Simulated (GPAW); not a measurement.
Crystal: CoW3.

```
W Co
1.0
     3.90735    0.00000    0.00000
     0.00000    3.90735    0.00000
     0.00000    0.00000    3.90735
W Co
3 1
Cartesian
  1.9537 1.9537 0.0000
  1.9537 0.0000 1.9537
  0.0000 1.9537 1.9537
  0.0000 0.0000 0.0000
```

The cell comes from a database or a generator and needn't be the stable form of this composition.

* Program: GPAW 26.7.0
* Task: relaxation of cell and atoms
* Functional: PBEsol
* Potentials or basis: PAW data sets generated in the run's folder for this functional
* Cutoff: 600 eV
* Basis: pw
* k mesh: 5 × 5 × 5
* Occupations: fermi-dirac, width 0.05 eV
* Spin: collinear spin, ferromagnetic start
* Starting moments: [0.0, 0.0, 0.0, 2.0] μB

At the start: pressure -10.1 GPa; volume 14.91 Å³/atom.

**Question.** Where does the relaxation end?

**Answer.** Over 4 steps the energy falls by 16.7 meV/atom and the volume is 14.36 Å³/atom (-3.7 %); space group Pm-3m (No. 221, to 0.05 Å); moment 0.93 μB per cell.

Step by step:
```csv
step,energy change (eV),largest force (eV/Å),pressure (GPa),volume (Å³)
1,0.0000,0.0000,-10.14,59.66
2,-0.0316,0.0000,-7.61,59.05
3,-0.0665,0.0000,0.45,57.36
4,-0.0668,0.0000,-0.02,57.45
```

Final structure:
```
W Co
1.0
     3.85856    0.00000    0.00000
     0.00000    3.85856    0.00000
     0.00000    0.00000    3.85856
W Co
3 1
Direct
  0.50000 0.50000 0.00000
  0.50000 0.00000 0.50000
  0.00000 0.50000 0.50000
  0.00000 0.00000 0.00000
```

Caveat: each step starts from the last one's moments, so a moment once lost doesn't come back; the real-space grid changes only in steps as the cell moves.

Timing: the PBEsol cell relaxation behind this (4 atoms in its input) needed 3.9 min on one thread of Arm Neoverse V1. The host was shared with other jobs, which can slow a run.
